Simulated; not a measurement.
# AsH+ (doublet): the correlation ladder at distance As1–H2 = 3.310 Å, cc-pVTZ

Aim: climb from Hartree-Fock through coupled cluster and multireference methods for AsH+ (doublet) at one geometry and basis, and see what each rung misses.

Method: cc-pVTZ, core rule «outside noble gas», up to 14 orbitals frozen; program: unnamed code, Gaussian basis.

To be run: UHF; CCSD(T) on ROHF; CCSD(T) on UHF; BCCD(T) on ROHF; CISD; CCSDT(Q) on ROHF; CCSDT(Q) on UHF; CASSCF and MRCISD+Q, 3 electrons in 3 orbitals; CASSCF and NEVPT2, 3 electrons in 3 orbitals; CASSCF and MRCISD+Q, 5 electrons in 5 orbitals; CASSCF and NEVPT2, 5 electrons in 5 orbitals; Full CI; Full CI in the symmetry of the determinant.

16 further runs of the same task are left out: 13 that didn't finish, 3 set aside as unsound or not needed.

### 1 What is computed

The geometry derives from a PBE0/def2-TZVP stationary point (not a proven minimum). One bond is set to the value named and the two fragments are kept rigid. No spin-orbit coupling is included. The filled d shell of As may be among the frozen orbitals whatever the setting's name suggests; the logs give the count.

2 atoms, charge 1, spin multiplicity 2.

Atoms are counted from 1 here; the program's logs count them from 0.

No contacts short enough for the rule that draws bonds.

In the tables R marks a restricted open-shell determinant and U an unrestricted one; 'pair' is the active space of 3 electrons in 3 orbitals; 'valence' is the active space of 5 electrons in 5 orbitals; energies count from the table's Hartree-Fock row.

### 2 UHF

Contents of in.yaml:

```yaml
crystal:
  periodic: [false, false, false]
  atoms:
    - {symbol: As, position_ang: [0.000000, 0.000000, 0.000000]}
    - {symbol: H, position_ang: [0.000000, 0.000000, 3.310000]}
basis:
  gaussian: {orbitals: cc-pVTZ}
total_charge: 1
magnetization: {spin_polarized: true, initial_magnetization: 1}
hamiltonian: {xc: hf}
output: {orbitals: {seedname: orbitals}}
```

The run is started by

```
dft run in.yaml --threads 1 --pin off --events-out ev --progress --plain --max-ram 2393MiB
```

The log of the run:

```text
Functional definition: HF
  name "HF"
  cite "Fock, Z. Phys. 61, 126 (1930) doi:10.1007/BF01340294"
  parent pbe
  exchange = exact_x
  correlation = 0
351 factors; integrals over basis functions are off by at most 1.6e-3 eV
mean field evaluation 1: about -60796.9664 eV, gradient 8.4e0 eV
mean field evaluation 2: about -60796.9662 eV, gradient 8.4e0 eV
mean field evaluation 4: about -60797.9136 eV, gradient 2.2e0 eV
mean field evaluation 8: about -60797.8030 eV, gradient 5.0e-2 eV
mean field evaluation 16: about -60800.8880 eV, gradient 7.9e-4 eV
mean field evaluation 32: about -60800.8700 eV, gradient 1.6e0 eV
mean field evaluation 64: about -60800.8968 eV, gradient 1.8e-2 eV
mean field evaluation 96: about -60800.4810 eV, gradient 2.7e-1 eV
mean field evaluation 128: about -60800.4640 eV, gradient 2.6e-1 eV
mean field evaluation 160: about -60800.4819 eV, gradient 6.2e-2 eV
mean field -60800.90490486 eV, -2234.3920429201 hartree, gradient 3.7e-6 eV, S^2 1.759839; 6 other end points of the search recorded, 0 dependent functions left out
reference -60800.90490486 eV, -2234.3920429201 hartree; 17, 16 occupied and 40, 41 virtual orbitals, 351 factors
Total energy: -60800.90490486 eV, -2234.3920429201 hartree
```

It took 1.7 s on 1 thread of Arm Neoverse V2, shared host.

From the report: ⟨S²⟩ of the determinant 1.760 (pure doublet: 0.75). The determinant is far from a pure spin state, so its energy mixes those of several spin states (harmless only where they are near-degenerate, as at dissociation).

### 3 CCSD(T) on ROHF

Contents of in.yaml:

```yaml
crystal:
  periodic: [false, false, false]
  atoms:
    - {symbol: As, position_ang: [0.000000, 0.000000, 0.000000]}
    - {symbol: H, position_ang: [0.000000, 0.000000, 3.310000]}
basis:
  gaussian: {orbitals: cc-pVTZ}
total_charge: 1
magnetization: {spin_polarized: false, initial_magnetization: 1}
correlation: {method: ccsd_t, electrons: outside_noble_gas}
output: {forces: true}
```

Launched as before.

The log of the run (excerpt; [...] marks lines left out):

```text
Functional definition: HF
  name "HF"
  cite "Fock, Z. Phys. 61, 126 (1930) doi:10.1007/BF01340294"
  parent pbe
[...]
351 factors; integrals over basis functions are off by at most 1.6e-3 eV
[...]
mean field -60798.86666213 eV, -2234.3171388812 hartree, gradient 7.4e-7 eV, S^2 0.750000; 12 other end points of the search recorded, 0 dependent functions left out
[...]
determinant -60798.86666213 eV, -2234.3171388812 hartree, with singles and doubles -60801.55459174 eV, -2234.4159184725 hartree
determinant -60798.75614486 eV, -2234.3130774467 hartree, with singles and doubles -60801.46589403 eV, -2234.4126588919 hartree
determinant -60797.68796522 eV, -2234.2738225688 hartree, with singles and doubles -60802.11041289 eV, -2234.4363445229 hartree
determinant -60794.96106346 eV, -2234.1736107775 hartree, with singles and doubles -60800.28152656 eV, -2234.3691341902 hartree
[...]
unrestricted determinant -60800.90490486 eV, -2234.3920429201 hartree, S^2 1.7598
14 core orbitals not correlated: weight in the atoms' cores, before any rotation towards them, 1.000 or more for the frozen orbitals, at most 0.000 for the correlated occupied ones
reference -60797.68796522 eV, -2234.2738225688 hartree; 3, 2 occupied and 40, 41 virtual orbitals, 351 factors
second order -3.19770505 eV of doubles, -0.07787678 eV of singles
cycle   1  -5.04789209 eV  change    9.5e-7 eV  update   8.0e-5
[...]
cycle  12  -5.04789689 eV  change    5.0e-7 eV  update   2.0e-7
perturbative correction -0.15802840 eV, -0.0058074366 hartree
WARN: these amplitudes may be one of several solutions (largest doubles amplitude 0.24, level shift 4.98 eV)
[...]
Total energy: -60802.89389051 eV, -2234.4651367947 hartree
Atom 0 at     0.000000     0.000000     0.000000 Å, force    -0.000000    -0.000000     0.206911 eV/Å
Atom 1 at     0.000000     0.000000     3.310000 Å, force     0.000000     0.000000    -0.206911 eV/Å
Dipole moment:    -0.000000     0.000000    -0.007848 e Å
```

It took 9 s on 1 thread of Arm Neoverse V2, shared host.

From the report: correlation -5.2059 eV; T1 0.316; largest double amplitude 0.24. The report flags that the cluster equations may have other roots.

### 4 CCSD(T) on UHF

Changes to in.yaml since step 3:

```diff
@@ -8,3 +8,3 @@
 total_charge: 1
-magnetization: {spin_polarized: false, initial_magnetization: 1}
+magnetization: {spin_polarized: true, initial_magnetization: 1}
 correlation: {method: ccsd_t, electrons: outside_noble_gas}
```

The command is unchanged.

The log of the run (excerpt; [...] marks lines left out):

```text
Functional definition: HF
  name "HF"
  cite "Fock, Z. Phys. 61, 126 (1930) doi:10.1007/BF01340294"
  parent pbe
[...]
351 factors; integrals over basis functions are off by at most 1.6e-3 eV
[...]
mean field -60800.90490486 eV, -2234.3920429201 hartree, gradient 9.5e-10 eV, S^2 1.759839; 18 other end points of the search recorded, 0 dependent functions left out
determinant -60800.90490486 eV, -2234.3920429201 hartree, with singles and doubles -60802.84185385 eV, -2234.4632244825 hartree
determinant -60800.88796085 eV, -2234.3914202392 hartree, with singles and doubles -60802.83185475 eV, -2234.4628570226 hartree
determinant -60800.48209939 eV, -2234.3765051056 hartree, with singles and doubles -60802.46511691 eV, -2234.4493796552 hartree
determinant -60800.46231050 eV, -2234.3757778773 hartree, with singles and doubles -60802.45008886 eV, -2234.4488273846 hartree
[...]
determinant -60797.80121313 eV, -2234.2779843529 hartree, with singles and doubles -60802.06527785 eV, -2234.4346858410 hartree
14 core orbitals not correlated: weight in the atoms' cores, before any rotation towards them, 1.000 or more for the frozen orbitals, at most 0.000 for the correlated occupied ones
reference -60800.90490486 eV, -2234.3920429201 hartree; 3, 2 occupied and 40, 41 virtual orbitals, 351 factors
second order -1.48481797 eV of doubles, -0.00000000 eV of singles
cycle   1  -1.91629516 eV  change   -5.8e-7 eV  update   1.7e-6
[...]
cycle   6  -1.91629538 eV  change    2.8e-9 eV  update   8.0e-9
perturbative correction -0.04714220 eV, -0.0017324440 hartree
[...]
Total energy: -60802.86834244 eV, -2234.4641979204 hartree
Atom 0 at     0.000000     0.000000     0.000000 Å, force    -0.000000    -0.000000     0.143901 eV/Å
Atom 1 at     0.000000     0.000000     3.310000 Å, force     0.000000     0.000000    -0.143901 eV/Å
Dipole moment:     0.000000     0.000000     0.011832 e Å
```

Run time: 12 s. Hardware: 1 thread of Arm Neoverse V2, shared host.

From the report: ⟨S²⟩ of the determinant 1.760 (pure doublet: 0.75); correlation -1.9634 eV; T1 0.009; largest double amplitude 0.09. The determinant is far from a pure spin state, so its energy mixes those of several spin states (harmless only where they are near-degenerate, as at dissociation).

### 5 BCCD(T) on ROHF

Contents of in.yaml:

```yaml
crystal:
  periodic: [false, false, false]
  atoms:
    - {symbol: As, position_ang: [0.000000, 0.000000, 0.000000]}
    - {symbol: H, position_ang: [0.000000, 0.000000, 3.310000]}
basis:
  gaussian: {orbitals: cc-pVTZ}
total_charge: 1
magnetization: {spin_polarized: false, initial_magnetization: 1}
correlation: {method: bccd_t, electrons: outside_noble_gas}
```

Launched as before.

The log of the run (excerpt; [...] marks lines left out):

```text
Functional definition: HF
  name "HF"
  cite "Fock, Z. Phys. 61, 126 (1930) doi:10.1007/BF01340294"
  parent pbe
[...]
351 factors; integrals over basis functions are off by at most 1.6e-3 eV
[...]
mean field -60798.86666213 eV, -2234.3171388812 hartree, gradient 7.4e-7 eV, S^2 0.750000; 12 other end points of the search recorded, 0 dependent functions left out
[...]
determinant -60798.86666213 eV, -2234.3171388812 hartree, with singles and doubles -60801.55459174 eV, -2234.4159184725 hartree
determinant -60798.75614486 eV, -2234.3130774467 hartree, with singles and doubles -60801.46589403 eV, -2234.4126588919 hartree
determinant -60797.68796522 eV, -2234.2738225688 hartree, with singles and doubles -60802.11041289 eV, -2234.4363445229 hartree
determinant -60794.96106346 eV, -2234.1736107775 hartree, with singles and doubles -60800.28152656 eV, -2234.3691341902 hartree
[...]
determinant -60798.75614486 eV, -2234.3130774467 hartree, with singles and doubles -60801.53426367 eV, -2234.4151714296 hartree
determinant -60797.68796522 eV, -2234.2738225688 hartree, with singles and doubles -60802.73585826 eV, -2234.4593292164 hartree
unrestricted determinant -60800.90490486 eV, -2234.3920429201 hartree, S^2 1.7598
14 core orbitals not correlated: weight in the atoms' cores, before any rotation towards them, 1.000 or more for the frozen orbitals, at most 0.000 for the correlated occupied ones
reference -60797.68796522 eV, -2234.2738225688 hartree; 3, 2 occupied and 40, 41 virtual orbitals, 351 factors
second order -3.19770505 eV of doubles, -0.07787678 eV of singles
cycle   1  -5.25686246 eV  change   -2.1e-1 eV  update   8.0e-2
[...]
cycle  23  -5.11463496 eV  change    5.1e-7 eV  update   1.4e-6
perturbative correction -0.05147135 eV, -0.0018915371 hartree
WARN: these amplitudes may be one of several solutions (largest doubles amplitude 0.09, level shift 4.98 eV)
Total energy: -60802.85407153 eV, -2234.4636734740 hartree
```

It took 8.5 s on 1 thread of Arm Neoverse V2, shared host.

From the report: correlation -5.1661 eV; largest double amplitude 0.09. The report flags that the cluster equations may have other roots.

### 6 CISD

Changes to in.yaml since step 5:

```diff
@@ -9,2 +9,2 @@
 magnetization: {spin_polarized: false, initial_magnetization: 1}
-correlation: {method: bccd_t, electrons: outside_noble_gas}
+correlation: {active_space: {ras: {orbitals: [2, 1, 40], electrons: 5, max_holes: 2, max_particles: 2}, fixed_orbitals: true}}
```

Same command.

The log of the run (excerpt; [...] marks lines left out):

```text
Functional definition: HF
  name "HF"
  cite "Fock, Z. Phys. 61, 126 (1930) doi:10.1007/BF01340294"
  parent pbe
[...]
351 factors; integrals over basis functions are off by at most 1.6e-3 eV
[...]
mean field -60798.86666213 eV, -2234.3171388812 hartree, gradient 7.4e-7 eV, S^2 0.750000; 12 other end points of the search recorded, 0 dependent functions left out
reference -60798.86666213 eV, -2234.3171388812 hartree; 17, 16 occupied and 40, 41 virtual orbitals, 351 factors
state -60801.85324804 eV, -2234.4268938893 hartree
Total energy: -60801.85324804 eV, -2234.4268938893 hartree
```

Wall time 2.2 s (1 thread of Arm Neoverse V2, shared host).

From the report: 4,953 determinants.

### 7 CCSDT(Q) on ROHF

Changes to in.yaml since step 6:

```diff
@@ -9,2 +9,2 @@
 magnetization: {spin_polarized: false, initial_magnetization: 1}
-correlation: {active_space: {ras: {orbitals: [2, 1, 40], electrons: 5, max_holes: 2, max_particles: 2}, fixed_orbitals: true}}
+correlation: {method: ccsdt_q, electrons: outside_noble_gas}
```

Same command.

The log of the run (excerpt; [...] marks lines left out):

```text
Functional definition: HF
  name "HF"
  cite "Fock, Z. Phys. 61, 126 (1930) doi:10.1007/BF01340294"
  parent pbe
[...]
530 factors; integrals over basis functions are off by at most 2.3e-7 eV
[...]
mean field -60798.86667351 eV, -2234.3171392997 hartree, gradient 9.8e-7 eV, S^2 0.750000; 12 other end points of the search recorded, 0 dependent functions left out
[...]
determinant -60798.86667351 eV, -2234.3171392997 hartree, with singles and doubles -60801.58149812 eV, -2234.4169072637 hartree
determinant -60798.75616291 eV, -2234.3130781100 hartree, with singles and doubles -60801.49542366 eV, -2234.4137440857 hartree
determinant -60797.68794752 eV, -2234.2738219183 hartree, with singles and doubles -60802.11547244 eV, -2234.4365304582 hartree
determinant -60797.68794752 eV, -2234.2738219183 hartree, with singles and doubles -60802.05676861 eV, -2234.4343731321 hartree
[...]
determinant -60797.68794752 eV, -2234.2738219183 hartree, with singles and doubles -60802.73585694 eV, -2234.4593291680 hartree
determinant -60797.68794752 eV, -2234.2738219183 hartree, with singles and doubles -60802.73587429 eV, -2234.4593298054 hartree
unrestricted determinant -60800.90491118 eV, -2234.3920431524 hartree, S^2 1.7598
14 core orbitals not correlated: weight in the atoms' cores, before any rotation towards them, 1.000 or more for the frozen orbitals, at most 0.000 for the correlated occupied ones
reference -60797.68794752 eV, -2234.2738219183 hartree; 3, 2 occupied and 40, 41 virtual orbitals, 530 factors
second order -3.19777428 eV of doubles, -0.07787694 eV of singles
cycle   1  -3.28245568 eV  change   -8.6e-1 eV  update   1.4e-1
[...]
cycle  37  -5.20185222 eV  change    6.9e-8 eV  update   4.9e-8
perturbative correction -0.03016651 eV, -0.0011085988 hartree
WARN: these amplitudes may be one of several solutions (largest doubles amplitude 0.67, level shift 4.98 eV)
Total energy: -60802.91996625 eV, -2234.4660950602 hartree
```

It took 32 s on 1 thread of Arm Neoverse V2, shared host.

From the report: correlation -5.2320 eV; T1 0.137; largest double amplitude 0.67. The report flags that the cluster equations may have other roots.

### 8 CCSDT(Q) on UHF

Changes to in.yaml since step 7:

```diff
@@ -8,3 +8,3 @@
 total_charge: 1
-magnetization: {spin_polarized: false, initial_magnetization: 1}
+magnetization: {spin_polarized: true, initial_magnetization: 1}
 correlation: {method: ccsdt_q, electrons: outside_noble_gas}
```

Same command.

The log of the run (excerpt; [...] marks lines left out):

```text
Functional definition: HF
  name "HF"
  cite "Fock, Z. Phys. 61, 126 (1930) doi:10.1007/BF01340294"
  parent pbe
[...]
530 factors; integrals over basis functions are off by at most 2.3e-7 eV
[...]
mean field -60800.90491118 eV, -2234.3920431524 hartree, gradient 2.1e-6 eV, S^2 1.759840; 19 other end points of the search recorded, 0 dependent functions left out
determinant -60800.90491118 eV, -2234.3920431524 hartree, with singles and doubles -60802.84367909 eV, -2234.4632915590 hartree
determinant -60800.88796509 eV, -2234.3914203950 hartree, with singles and doubles -60802.83230201 eV, -2234.4628734588 hartree
determinant -60800.48211224 eV, -2234.3765055780 hartree, with singles and doubles -60802.46521971 eV, -2234.4493834334 hartree
determinant -60800.46232061 eV, -2234.3757782490 hartree, with singles and doubles -60802.45028144 eV, -2234.4488344618 hartree
[...]
determinant -60800.36744960 eV, -2234.3722918037 hartree, with singles and doubles -60802.34277937 eV, -2234.4448838337 hartree
determinant -60797.80119586 eV, -2234.2779837180 hartree, with singles and doubles -60802.06379083 eV, -2234.4346311940 hartree
14 core orbitals not correlated: weight in the atoms' cores, before any rotation towards them, 1.000 or more for the frozen orbitals, at most 0.000 for the correlated occupied ones
reference -60800.90491118 eV, -2234.3920431524 hartree; 3, 2 occupied and 40, 41 virtual orbitals, 530 factors
second order -1.48482125 eV of doubles, -0.00000000 eV of singles
cycle   1  -1.79112051 eV  change   -3.1e-1 eV  update   4.8e-2
[...]
cycle  32  -1.98074483 eV  change    5.3e-7 eV  update   2.7e-7
perturbative correction -0.00295888 eV, -0.0001087370 hartree
WARN: the results are in doubt because among natural orbitals the method converges to other amplitudes
Total energy: -60802.88861490 eV, -2234.4649429193 hartree
In doubt: among natural orbitals the method converges to other amplitudes
```

Run time: 22 s. Hardware: 1 thread of Arm Neoverse V2, shared host.

From the report: ⟨S²⟩ of the determinant 1.760 (pure doublet: 0.75); correlation -1.9837 eV; T1 0.010; largest double amplitude 0.16. The determinant is far from a pure spin state, so its energy mixes those of several spin states (harmless only where they are near-degenerate, as at dissociation). The program marks this result as in doubt; its last lines say why.

### 9 CASSCF and MRCISD+Q, 3 electrons in 3 orbitals

Contents of in.yaml:

```yaml
crystal:
  periodic: [false, false, false]
  atoms:
    - {symbol: As, position_ang: [0.000000, 0.000000, 0.000000]}
    - {symbol: H, position_ang: [0.000000, 0.000000, 3.310000]}
basis:
  gaussian: {orbitals: cc-pVTZ}
total_charge: 1
magnetization: {spin_polarized: false, initial_magnetization: 1}
correlation: {method: fic_mrcisd_q, electrons: outside_noble_gas, active_space: {window: {electrons: 3, orbitals: 3}}}
```

Same command.

The log of the run (excerpt; [...] marks lines left out):

```text
Functional definition: HF
  name "HF"
  cite "Fock, Z. Phys. 61, 126 (1930) doi:10.1007/BF01340294"
  parent pbe
[...]
351 factors; integrals over basis functions are off by at most 1.6e-3 eV
[...]
mean field -60798.86666213 eV, -2234.3171388812 hartree, gradient 7.4e-7 eV, S^2 0.750000; 12 other end points of the search recorded, 0 dependent functions left out
reference -60798.86666213 eV, -2234.3171388812 hartree; 17, 16 occupied and 40, 41 virtual orbitals, 351 factors
state -60800.81438306 eV, -2234.3887163052 hartree
contracted CI cycle   1: correlation 0.00000000 eV, 0.0000000000 hartree, residual 1.00e1 eV
contracted CI cycle   2: correlation -1.95104748 eV, -0.0716996723 hartree, residual 1.51e0 eV
contracted CI cycle   3: correlation -2.00547709 eV, -0.0736999239 hartree, residual 4.13e-1 eV
contracted CI cycle   4: correlation -2.00963389 eV, -0.0738526833 hartree, residual 1.18e-1 eV
contracted CI cycle   5: correlation -2.00986175 eV, -0.0738610570 hartree, residual 3.81e-2 eV
contracted CI cycle   6: correlation -2.00988388 eV, -0.0738618703 hartree, residual 7.39e-3 eV
contracted CI cycle   7: correlation -2.00988507 eV, -0.0738619141 hartree, residual 2.72e-3 eV
contracted CI cycle   8: correlation -2.00988527 eV, -0.0738619213 hartree, residual 1.26e-3 eV
contracted CI cycle   9: correlation -2.00988531 eV, -0.0738619229 hartree, residual 4.67e-4 eV
state -60800.81438306 eV, -2234.3887163052 hartree; corrected -60802.93073083 eV, -2234.4664906512 hartree
Total energy: -60802.93073083 eV, -2234.4664906512 hartree
```

Run time: 3.2 s. Hardware: 1 thread of Arm Neoverse V2, shared host.

From the report: 5 determinants; active occupations 1.24, 1.00, 0.76.

### 10 CASSCF and NEVPT2, 3 electrons in 3 orbitals

Changes to in.yaml since step 9:

```diff
@@ -9,2 +9,2 @@
 magnetization: {spin_polarized: false, initial_magnetization: 1}
-correlation: {method: fic_mrcisd_q, electrons: outside_noble_gas, active_space: {window: {electrons: 3, orbitals: 3}}}
+correlation: {method: sc_nevpt2, electrons: outside_noble_gas, active_space: {window: {electrons: 3, orbitals: 3}}}
```

Launched as before.

The log of the run (excerpt; [...] marks lines left out):

```text
Functional definition: HF
  name "HF"
  cite "Fock, Z. Phys. 61, 126 (1930) doi:10.1007/BF01340294"
  parent pbe
[...]
351 factors; integrals over basis functions are off by at most 1.6e-3 eV
[...]
mean field -60798.86666213 eV, -2234.3171388812 hartree, gradient 7.4e-7 eV, S^2 0.750000; 12 other end points of the search recorded, 0 dependent functions left out
reference -60798.86666213 eV, -2234.3171388812 hartree; 17, 16 occupied and 40, 41 virtual orbitals, 351 factors
state -60800.81438306 eV, -2234.3887163052 hartree
state -60800.81438306 eV, -2234.3887163052 hartree; corrected -60802.44794561 eV, -2234.4487486216 hartree
Total energy: -60802.44794561 eV, -2234.4487486216 hartree
```

Wall time 3 s (1 thread of Arm Neoverse V2, shared host).

From the report: 5 determinants; active occupations 1.24, 1.00, 0.76.

[end of part 1 of 2]
